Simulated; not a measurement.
**MgCd3S4: further runs on a relaxed guess**

Aim: for this structure of MgCd3S4, compute bands, density of states and charges, tighten the relaxation and test it by its phonons.

Computed with an electronic-structure code (DFT PBE, scalar-relativistic, plane waves, PAW, unless a step's input says otherwise).

1 further run of the same task is left out (it didn't finish).

## Step 1: Starting point

Symmetry: P4/mmm, No. 123, tetragonal system. Conventional cell: a = 3.844 Å, b = 3.844 Å, c = 10.894 Å, α = 90.00°, β = 90.00°, γ = 90.00°. Around Mg (site symmetry 4/mmm) lie 6 S at 2.66 to 2.72 Å. Cd (site symmetry 4mm) is surrounded by 6 S at 2.69 to 2.75 Å. Cd (site symmetry 4/mmm) has 6 S at 2.72 to 2.79 Å as nearest neighbours. Around S (site symmetry 4mm) lie 1 Mg at 2.66 Å and 5 Cd at 2.72 to 2.79 Å. S (site symmetry 4/mmm) has 6 Cd at 2.72 to 2.75 Å as nearest neighbours. S (site symmetry 4/mmm) is surrounded by 2 Cd at 2.69 Å and 4 Mg at 2.72 Å.

As a file:

```cif
data_structure
_symmetry_space_group_name_H-M 'P4/mmm'
_symmetry_Int_Tables_number 123
_cell_length_a 3.8442
_cell_length_b 3.8442
_cell_length_c 10.8939
_cell_angle_alpha 90.000
_cell_angle_beta 90.000
_cell_angle_gamma 90.000
_cell_volume 160.99
loop_
_atom_site_label
_atom_site_type_symbol
_atom_site_symmetry_multiplicity
_atom_site_Wyckoff_symbol
_atom_site_fract_x
_atom_site_fract_y
_atom_site_fract_z
_atom_site_occupancy
Mg1 Mg 1 a 0.00000 0.00000 0.00000 1
Cd1 Cd 2 h 0.50000 0.50000 0.24737 1
Cd2 Cd 1 b 0.00000 0.00000 0.50000 1
S1 S 2 g 0.00000 0.00000 0.24382 1
S2 S 1 d 0.50000 0.50000 0.50000 1
S3 S 1 c 0.50000 0.50000 0.00000 1
```

The cell was relaxed beforehand at this level, from a generated guess; it needn't be the stable form of this composition. At a tolerance of 0.02 Å it has space group P4/mmm (No. 123); it has 20.12 Å³/atom, an uncorrected energy of -0.74 eV/atom over the elements.

## Step 2: Static run: bands, density of states and charges

Input file input.yaml:

```yaml
crystal:
  lattice:
    - [3.8441903386, 0.0, 0.0]
    - [0.0, 3.8441903386, 0.0]
    - [0.0, 0.0, 10.893869302]
  atoms:
    - { symbol: Mg, position: [0.0, 0.0, 0.0] }
    - { symbol: Cd, position: [0.5, 0.5, 0.2473737369] }
    - { symbol: Cd, position: [0.0, 0.0, 0.5] }
    - { symbol: Cd, position: [0.5, 0.5, 0.7526262631] }
    - { symbol: S, position: [0.0, 0.0, 0.2438174541] }
    - { symbol: S, position: [0.5, 0.5, 0.5] }
    - { symbol: S, position: [0.0, 0.0, 0.7561825459] }
    - { symbol: S, position: [0.5, 0.5, 0.0] }
basis:
  ecutwfc: 420
kpoints:
  mp_grid: { grid: [10, 10, 4] }
  band_path:
    path:
      - [[0.0, 0.0, 0.0], [0.0, 0.5, 0.0], [0.5, 0.5, 0.0], [0.0, 0.0, 0.0], [0.0, 0.0, 0.5], [0.0, 0.5, 0.5], [0.5, 0.5, 0.5], [0.0, 0.0, 0.5]]
      - [[0.0, 0.5, 0.0], [0.0, 0.5, 0.5]]
      - [[0.5, 0.5, 0.0], [0.5, 0.5, 0.5]]
    npoints: 14
hamiltonian:
  xc: pbe
scf:
  occupations: { method: gaussian, width: 0.01 }
  n_extra_bands: 20
output:
  forces: true
  stress: true
  eigenvalues: true
  populations: true
  dos: { projected: true, de: 0.02, nscf_kmesh: { grid: [12, 12, 5] } }
  bader: true
  write_density: true
  write_potential: true
  elf: true
  volumetric_format: npy
```

Launch:

```sh
$ dft run input.yaml --threads 1 --pin off --max-ram 2560MiB --backend cpu --events-out ev --progress --plain --runs-dir out
```

The log of the run:

```text
Warning: RAYON_NUM_THREADS=1 ignored (pool sized by the plan → 1); use --threads N
scf.n_extra_bands = 20 over 47 filled bands (N_el = 94.0): the run solves 67 bands
Engine: dft, x86_64-unknown-linux-gnu
Pseudopotentials: kind: paw
Pseudopotential: Mg, paw, valence charge 10, recommended cutoff 420 eV (normal), Mg.paw
Pseudopotential: Cd, paw, valence charge 20, recommended cutoff 420 eV (normal), Cd.paw
Pseudopotential: S, paw, valence charge 6, recommended cutoff 420 eV (normal), S.paw
Functional definition: PBE
  parameter kappa = 0.804
  parameter beta = 0.06672455060314922
  exchange = pbe_x(kappa = kappa, mu = beta*pi^2/3)
  correlation = pbe_c(beta = beta)
Crystal: 8 atoms, lattice volume = 160.987 Å³
Basis set: ecut = 420 eV, 3173 PW (Γ), exchange–correlation on 54×54×150 points (8 copies of the dense FFT grid, shifted against one another)
Bands: 67, of which v1, the nominal top of the filled ones, is band 47 counted from 1 (46 counted from 0)
Symmetry: 16 space group operations
Space group: P4/mmm (ITA 123), of the structure as read, at distance tolerance 5.4e-5 Å
k-points: 63 of 400
Non-local potential: Mg, projectors of the file, l = 0: 3, l = 1: 2, l = 2: 1
Non-local potential: Cd, projectors of the file, l = 0: 3, l = 1: 2, l = 2: 2, l = 3: 1
Non-local potential: S, projectors of the file, l = 0: 2, l = 1: 2, l = 2: 2
PAW form: soft (Blöchl's): semilocal exchange-correlation on the pseudo side does not see the compensation charge
PAW one-centre angular grid: Mg, 110 points (default); XC on 64 Gauss nodes
PAW one-centre angular grid: Cd, 590 points (default); XC on 64 Gauss nodes
PAW one-centre angular grid: S, 110 points (default); XC on 64 Gauss nodes
Initial density: superposition of atomic densities (neutral atoms: chi_scale 0, normalization atom), corrected by the library's trained network
Initial wavefunctions: pseudopotential atomic-orbital guess
Functional: x = pbe(κ = 0.804, μ = 0.2195149727645171), c = pbe(β = 0.06672455060314922)
SCF iter   1: F=—  HF=-30301.300127 eV  |F-HF|=—  |Δ(HF+E_count)|=         —  Δρ=1.02e-3  dr2=6.16e-3  ethr=1.77e-3  ⟨swp⟩=6.0  Hψ=16647  notcnv=0  defer=206
preconditioner: auto → Resta (q_TF=auto, 2.494 Å⁻¹)  ε∞=4.0  [insulator: Δε(μ)=0.273 eV  Ē_g=13.264 eV  σ=0.010 eV  W_gap=1.00  n_scr=48 (ndim 8)  ℏωp=23.0 eV  f_vac=0.001  D(μ)=0.00/eV (n_scr^D=0)  ε∞_Penn≈4.0]
SCF iter   2: F=—  HF=-30301.300706 eV  |F-HF|=—  |Δ(HF+E_count)|=   5.79e-4  Δρ=6.04e-4  dr2=2.39e-3  ethr=6.56e-6  ⟨swp⟩=2.2  Hψ=6992  notcnv=0  defer=942
SCF iter   3: F=—  HF=-30301.300318 eV  |F-HF|=—  |Δ(HF+E_count)|=   3.87e-4  Δρ=1.58e-4  dr2=8.83e-5  ethr=2.54e-6  ⟨swp⟩=2.0  Hψ=5016  notcnv=0  defer=942
SCF iter   4: F=—  HF=-30301.300417 eV  |F-HF|=—  |Δ(HF+E_count)|=   9.87e-5  Δρ=4.89e-5  dr2=4.35e-6  ethr=9.40e-8  ⟨swp⟩=2.1  Hψ=4967  notcnv=0  defer=942
SCF iter   5: F=—  HF=-30301.300418 eV  |F-HF|=—  |Δ(HF+E_count)|=   9.21e-7  Δρ=2.27e-5  dr2=7.29e-7  ethr=4.63e-9  ⟨swp⟩=2.0  Hψ=5778  notcnv=0  defer=942
SCF iter   6: F=-30301.300418 eV  HF=-30301.300418 eV  |F-HF|=6.20e-9  |Δ(HF+E_count)|=   1.05e-7  Δρ=5.43e-6  dr2=4.25e-8  ethr=1.06e-10  ⟨swp⟩=13.3  Hψ=33143  notcnv=0
SCF 1 converged in 6 iterations: F = -30301.300418 eV  dr2 = 4.25e-8
NSCF: frozen V_eff on 129 k-points
NSCF: frozen V_eff on 84 k-points
SCF converged after 6 iterations
Free energy (F): -30301.300418 eV
Harris-Foulkes:  -30301.300418 eV  (|F-HF|=6.20e-9)
Internal energy: -30301.300418 eV  (E = F + TS)
E sigma→0 (E₀):  -30301.300418 eV
Fermi energy:    8.995686 eV
--- Per-component energies (eV) ---
  E_band       = -1689.113159
  E_kinetic    = 2017.918353
  E_local      = -12986.405037  (includes V_loc(G=0)·N_el)
  E_nonlocal   = 312.699614
  E_hartree    = 5846.879783
  E_xc         = -947.770695
  E_vxc        = -1052.330071  (∫ρ·V_xc dr)
  E_paw        = -14947.355798  (= ΣΔE_a)
  E_vpaw       = -1674.760843  (= ΣTr[D̂ρ^β])
  E_aug_tail   = 0.000048  (compensation charges beyond the density's cutoff)
  E_ewald      = -9597.266685
  E_smearing   = -0.000000  (= −TS)
  E_closure    = -0.000000  (closes the sum)
  Σ components = -30301.300418   (vs F -30301.300418, Δ=0.00e0)
--- Forces (eV/Å), atoms counted from 1 ---
  atom   1  Mg    -0.00000000     0.00000000     0.00000000
  atom   2  Cd     0.00000000     0.00000000     0.00066399
  atom   3  Cd    -0.00000000    -0.00000000     0.00000000
  atom   4  Cd     0.00000000     0.00000000    -0.00066399
  atom   5  S      0.00000000     0.00000000    -0.00520312
  atom   6  S      0.00000000     0.00000000     0.00000000
  atom   7  S      0.00000000     0.00000000     0.00520312
  atom   8  S      0.00000000    -0.00000000     0.00000000
  max |Σ_I F_I| component: 8.67e-19 eV/Å
--- Stress (GPa, compression-positive) ---
        0.007973       0.000000       0.000000
        0.000000       0.007973       0.000000
        0.000000       0.000000      -0.005608
  P = ⅓ Tr σ = 0.0034 GPa (0.034 kbar)
--- Band table (eV; the first three rows and the last of 63) ---
  k-point 0: bands = ["-92.8619", "-92.7372", "-92.7372", "-66.5484", "-53.9390", "-53.9365", "-53.9365", "-53.8141", "-53.8140", "-53.8126", "-53.8126", "-53.8126", "-53.8126", "-33.3031", "-33.3031", "-33.2977", "-3.9794", "-3.4458", "-3.4142", "-2.8578", "0.9869", "1.0628", "1.1219", "1.1292", "1.1372", "1.1496", "1.1839", "1.1839", "1.2702", "1.2804", "1.3312", "1.3312", "1.4054", "1.4054", "1.8954", "4.5789", "6.0416", "6.1837", "6.7030", "6.7030", "7.3491", "7.3491", "7.4599", "7.4599", "8.1280", "8.1735", "8.1735", "9.3402", "10.1050", "12.0062", "12.5483", "13.9121", "15.3403", "15.5110", "15.5372", "15.8221", "17.4475", "17.4475", "17.7186", "18.0344", "18.0344", "18.2025", "18.2025", "18.9166", "19.2219", "20.1279", "20.1837"]
  k-point 1: bands = ["-92.8619", "-92.7372", "-92.7372", "-66.5484", "-53.9390", "-53.9365", "-53.9365", "-53.8140", "-53.8140", "-53.8126", "-53.8126", "-53.8126", "-53.8126", "-33.3031", "-33.3031", "-33.2977", "-3.9404", "-3.6123", "-3.2863", "-2.8563", "0.9869", "1.0726", "1.1289", "1.1372", "1.1499", "1.1827", "1.1827", "1.2019", "1.2701", "1.2805", "1.3367", "1.3367", "1.4010", "1.4010", "1.7496", "4.7506", "5.6664", "6.6053", "6.7521", "6.7521", "7.1468", "7.1468", "7.6472", "7.6472", "7.7733", "8.1400", "8.1400", "9.5455", "10.4339", "11.3698", "12.6012", "13.9197", "15.1915", "15.4950", "16.1274", "16.4783", "17.3769", "17.3769", "17.3806", "17.8397", "17.8397", "18.5355", "18.6117", "18.6306", "18.6306", "19.2225", "19.9810"]
  k-point 2: bands = ["-92.8619", "-92.7372", "-92.7372", "-66.5484", "-53.9390", "-53.9365", "-53.9365", "-53.8140", "-53.8140", "-53.8126", "-53.8126", "-53.8126", "-53.8126", "-33.3031", "-33.3031", "-33.2977", "-3.8705", "-3.7354", "-3.2328", "-2.8547", "0.9870", "1.0762", "1.1285", "1.1372", "1.1503", "1.1816", "1.1816", "1.2700", "1.2806", "1.3429", "1.3429", "1.3959", "1.3959", "1.3969", "1.4991", "5.0189", "5.3549", "6.8465", "6.8465", "6.9824", "6.9824", "7.1316", "7.2007", "7.7639", "7.7639", "8.0941", "8.0941", "9.8725", "10.4105", "11.3360", "12.1620", "13.9276", "15.0969", "16.5480", "16.5689", "16.8716", "16.8878", "17.3129", "17.3129", "17.4404", "17.7692", "17.7692", "18.0731", "19.1546", "19.1546", "19.2229", "19.4565"]
  k-point 62: bands = ["-92.8619", "-92.7371", "-92.7371", "-66.5483", "-53.9389", "-53.9373", "-53.9373", "-53.8139", "-53.8139", "-53.8135", "-53.8135", "-53.8135", "-53.8135", "-33.3047", "-33.3047", "-33.2975", "-3.1285", "-2.9909", "-2.9435", "-2.4993", "1.0365", "1.0365", "1.1468", "1.1873", "1.2401", "1.2401", "1.3421", "1.3421", "1.3448", "1.3769", "1.4993", "1.4994", "1.9894", "2.0239", "2.0824", "4.7799", "4.7799", "4.9315", "4.9315", "6.1584", "6.1584", "6.2099", "6.2458", "6.2905", "6.4218", "6.5470", "6.5470", "10.2968", "10.4750", "10.5737", "11.9092", "14.6513", "14.6513", "15.2283", "15.2283", "17.2690", "17.8295", "17.8295", "17.8572", "17.9424", "18.2719", "18.2719", "18.3285", "20.5182", "20.5182", "20.8694", "20.8694"]
--- Löwdin populations: 8 sites ---
  site symbol       q [e]
     0     Mg      8.5781
     1     Cd     18.7300
     2     Cd     18.7350
     3     Cd     18.7300
     4      S      7.1220
     5      S      7.0801
     6      S      7.1220
     7      S      7.2159
  spilling = 0.007308 (of n_electrons = 94.000000)
--- Bader charges: 8 sites ---
  site symbol  charge [e]  shift [e]
     0     Mg      1.6639     0.0003
     1     Cd      0.9284     0.0011
     2     Cd      0.9391     0.0008
     3     Cd      0.9285     0.0011
     4      S     -1.0620     0.0007
     5      S     -0.9306     0.0009
     6      S     -1.0621     0.0007
     7      S     -1.4053     0.0003
  estimated error of the sums over rays = 4.0e-4 e
```

It took 4.5 min on 1 thread of AMD EPYC (Zen 3), shared host; peak memory 1 GiB.

Site by site:

```csv
atom,Löwdin electrons,Bader charge (e),Bader volume (Å³)
Mg1,8.58,+1.66,6.5
Cd2,18.73,+0.93,16.9
Cd3,18.73,+0.94,17.2
Cd4,18.73,+0.93,16.9
S5,7.12,-1.06,25.1
S6,7.08,-0.93,23.7
S7,7.12,-1.06,25.1
S8,7.22,-1.41,29.6
```

The Löwdin counts miss 0.69 of the 94 electrons, which the atomic orbitals do not span, so they are no charges.

bands.tsv at the labelled points (eV, zero at the valence-band top; the bands nearest the gap):

| point | band 44 | band 45 | band 46 | band 47 | band 48 | band 49 | band 50 | band 51 |
| --- | --- | --- | --- | --- | --- | --- | --- | --- |
| Γ | -1.41 | -0.74 | -0.69 | -0.69 | 0.47 | 1.24 | 3.14 | 3.68 |
| X | -0.17 | -0.12 | -0.04 | 0.00 | 3.52 | 3.54 | 4.51 | 4.54 |
| M | -2.19 | -2.12 | -2.12 | -2.10 | 0.25 | 0.85 | 3.46 | 4.01 |
| Γ | -1.41 | -0.74 | -0.69 | -0.69 | 0.47 | 1.24 | 3.14 | 3.68 |
| Z | -1.10 | -1.10 | -0.78 | -0.78 | 1.00 | 1.54 | 2.47 | 3.29 |
| R | -0.94 | -0.18 | -0.10 | -0.06 | 4.14 | 4.23 | 4.31 | 4.55 |
| A | -2.58 | -2.45 | -2.32 | -2.32 | 1.43 | 1.61 | 1.71 | 3.04 |
| Z | -1.10 | -1.10 | -0.78 | -0.78 | 1.00 | 1.54 | 2.47 | 3.29 |
| X | -0.17 | -0.12 | -0.04 | 0.00 | 3.52 | 3.54 | 4.51 | 4.54 |
| R | -0.94 | -0.18 | -0.10 | -0.06 | 4.14 | 4.23 | 4.31 | 4.55 |
| M | -2.19 | -2.12 | -2.12 | -2.10 | 0.25 | 0.85 | 3.46 | 4.01 |
| A | -2.58 | -2.45 | -2.32 | -2.32 | 1.43 | 1.61 | 1.71 | 3.04 |

Highest filled and lowest empty level along the path:

```
distance (1/Å)  highest filled (eV)  lowest empty (eV)
          0.00                -0.69               0.47
          0.23                -0.59               1.31
          0.47                -0.29               2.60
          0.70                -0.06               3.62
          0.93                -0.07               3.75
          1.17                -0.70               2.66
          1.40                -1.85               1.00
          1.63                -2.10               0.25
          1.96                -1.12               1.49
          2.29                -0.09               3.30
          2.63                -0.77               1.00
          2.83                -0.70               0.49
          2.91                -0.72               0.63
          3.00                -0.76               0.84
          3.08                -0.78               1.00
          3.31                -0.55               1.70
          3.55                -0.41               2.91
          3.78                -0.08               3.93
          4.01                -0.27               4.17
          4.25                -1.10               2.83
          4.48                -1.74               1.74
          4.71                -2.32               1.43
          5.04                -1.36               2.13
          5.37                -0.33               3.51
          5.70                -0.59               1.42
          5.89                -0.01               3.52
          5.97                -0.05               3.64
          6.05                -0.05               3.88
          6.14                -0.06               4.13
          6.20                -2.11               0.29
          6.28                -2.18               0.57
          6.36                -2.27               1.05
          6.45                -2.32               1.43
```

Counts of states by energy window (eV from the valence-band top), total and by projection:

```
from  to  total  Cd 5s  Cd 4d  S 3p
  -8  -7  29.27   0.08  27.97  0.88
  -7  -6   0.23   0.00   0.19  0.00
  -6  -5   0.05   0.02   0.00  0.03
  -5  -4   3.68   0.85   0.21  2.42
  -4  -3   4.16   0.46   0.16  3.03
  -3  -2   4.68   0.22   0.12  4.01
  -2  -1   6.72   0.10   0.19  6.13
  -1   0   4.70   0.02   0.21  4.34
   0   1   0.08   0.06   0.00  0.01
   1   2   0.73   0.44   0.00  0.14
   2   3   1.45   0.74   0.01  0.36
   3   4   3.47   1.24   0.02  0.79
   4   5   2.50   0.33   0.00  0.35
   5   6   4.16   0.21   0.00  0.26
```

A further 40 or so states lie below the table's range.

Density in a lattice plane of the grid's cell (edges 3.84 and 10.89 Å, at 0.000 of the third edge), which holds Mg and Cd and S.

Ten even steps from '0' (0.03 e/Å³) to '9' (31.44 e/Å³):
```
10000000
00000000
00000000
00000000
00000000
00000000
00000000
00000000
20000000
83000003
20000000
00000000
00000000
00000000
00000000
00000000
00000000
00000000
10000000
91000001
```
Columns run along the first of these edges and rows up along the second, over one cell in 8 and 20 even steps from the bottom left corner. Atoms in the plane (fractional): Mg at (0.00, 0.00), Cd at (0.00, 0.50), S at (0.00, 0.24), S at (0.00, 0.76).

ELF in the same plane.

Ten even steps from ' ' (0.01) to '@' (0.91):
```
==..          ..
::::..      ..::
@@@@++..  ..++@@
**%%%%--  --%%%%
  **@@==  ==@@**
%%@@%%::  ::%%@@
##**--      --**
....          ..
**==..      ..==
@@**::      ::**
**==..      ..==
....          ..
##**--      --**
%%@@%%::  ::%%@@
  **@@==  ==@@**
**%%%%--  --%%%%
@@@@++..  ..++@@
::::..      ..::
==..          ..
..==  ..  ..  ==
```
Columns run along the first of these edges and rows up along the second, over one cell in 8 and 20 even steps from the bottom left corner. Atoms in the plane (fractional): Mg at (0.00, 0.00), Cd at (0.00, 0.50), S at (0.00, 0.24), S at (0.00, 0.76).

Both are smooth fields of the valence electrons: close to the nuclei they are not physical.

Outside the cores ELF peaks at 0.90 in the shell around S, 0.9 Å from S.

## Step 3: Tight relaxation for the response runs, on the response runs' mesh and smearing

Input file input.yaml:

```yaml
crystal:
  lattice:
    - [3.8441903386, 0.0, 0.0]
    - [0.0, 3.8441903386, 0.0]
    - [0.0, 0.0, 10.893869302]
  atoms:
    - { symbol: Mg, position: [0.0, 0.0, 0.0] }
    - { symbol: Cd, position: [0.5, 0.5, 0.2473737369] }
    - { symbol: Cd, position: [0.0, 0.0, 0.5] }
    - { symbol: Cd, position: [0.5, 0.5, 0.7526262631] }
    - { symbol: S, position: [0.0, 0.0, 0.2438174541] }
    - { symbol: S, position: [0.5, 0.5, 0.5] }
    - { symbol: S, position: [0.0, 0.0, 0.7561825459] }
    - { symbol: S, position: [0.5, 0.5, 0.0] }
basis:
  ecutwfc: 420
kpoints:
  mp_grid: { grid: [10, 10, 4] }
hamiltonian:
  xc: pbe
scf:
  occupations: { method: fixed }
output:
  forces: true
  stress: true
  eigenvalues: true
relax:
  adjacent_minimum: "off"
  f_tol: 0.001
  max_steps: 60
  cell: { stress_tol: 0.01 }
```

Launch:

```sh
$ dft run input.yaml --threads 1 --pin off --max-ram 2560MiB --backend cpu --events-out ev --progress --plain --runs-dir out
```

The log of the run, shortened:

```text
Warning: RAYON_NUM_THREADS=1 ignored (pool sized by the plan → 1); use --threads N
[...]
[... 5 set-up lines as earlier in the session ...]
[...]
Crystal: 8 atoms, lattice volume = 160.987 Å³
Basis set: ecut = 420 eV, 3173 PW (Γ), exchange–correlation on 54×54×150 points (8 copies of the dense FFT grid, shifted against one another)
Bands: 57, of which v1, the nominal top of the filled ones, is band 47 counted from 1 (46 counted from 0)
[... 2 set-up lines as earlier in the session ...]
k-points: 63 of 400
[...]
  F+E_penalty+E_count = -30301.30042189 eV   max|allowed force component| = 2.958e-4 eV/Å   (the final SCF, on the basis selected at the relaxed cell)
  cell:  # Å, volume = 160.9945 Å³
    - [3.844344662891479, -5.3162830352895774e-36, 0.0]
    - [-5.3162830352895774e-36, 3.844344662891479, 0.0]
    - [0.0, 0.0, 10.893474085845249]
  atoms:
    - { symbol: Mg, position: [1.2613616314606946e-38, -6.115692758597307e-39, -3.110127077066342e-22] }
    - { symbol: Cd, position: [0.49999999999999994, 0.49999999999999994, 0.2473622934311358] }
    - { symbol: Cd, position: [1.2613616314606946e-38, 6.115692758597307e-39, 0.5] }
    - { symbol: Cd, position: [0.49999999999999994, 0.49999999999999994, 0.7526377065688642] }
    - { symbol: S, position: [3.096069459039887e-38, -1.5289231896493268e-39, 0.24373172412548702] }
    - { symbol: S, position: [0.49999999999999994, 0.49999999999999994, 0.5] }
    - { symbol: S, position: [1.8729309073204253e-38, -1.5289231896493268e-39, 0.7562682758745131] }
    - { symbol: S, position: [0.49999999999999994, 0.49999999999999994, -3.110127077066342e-22] }
```

It took 2.5 min on 1 thread of AMD EPYC (Zen 3), shared host; peak memory 0.69 GiB.

The steps of the relaxation:

| step | E - E(step 1) (eV/cell) | largest force component (eV/Å) | pressure (GPa) | volume (Å³) |
| --- | --- | --- | --- | --- |
| 1 | 0.0000 | 0.0052 | 0.00 | 160.99 |
| 2 | 0.0000 | 0.0011 | -0.01 | 161.01 |
| 3 | 0.0000 | 0.0003 | 0.00 | 160.99 |
| 4 | 0.0000 | 0.0003 | 0.00 | 160.99 |

Step 1 is the start. Step 4 repeats the geometry before it on a plane-wave basis chosen anew for that cell, so its energy need not be comparable with the rows above.

|  | before | after | change |
| --- | --- | --- | --- |
| a (Å) | 3.844 | 3.844 | 0.0 % |
| b (Å) | 3.844 | 3.844 | 0.0 % |
| c (Å) | 10.894 | 10.893 | 0.0 % |
| volume (Å³/atom) | 20.12 | 20.12 | 0.0 % |
| shortest distance (Å) | 2.656 | 2.655 | 0.0 % |
| space group (0.01 Å) | P4/mmm | P4/mmm | same |

The run keeps the 16 symmetry operations of the start, so it could not have lowered the symmetry.

[end of part 1 of 2]
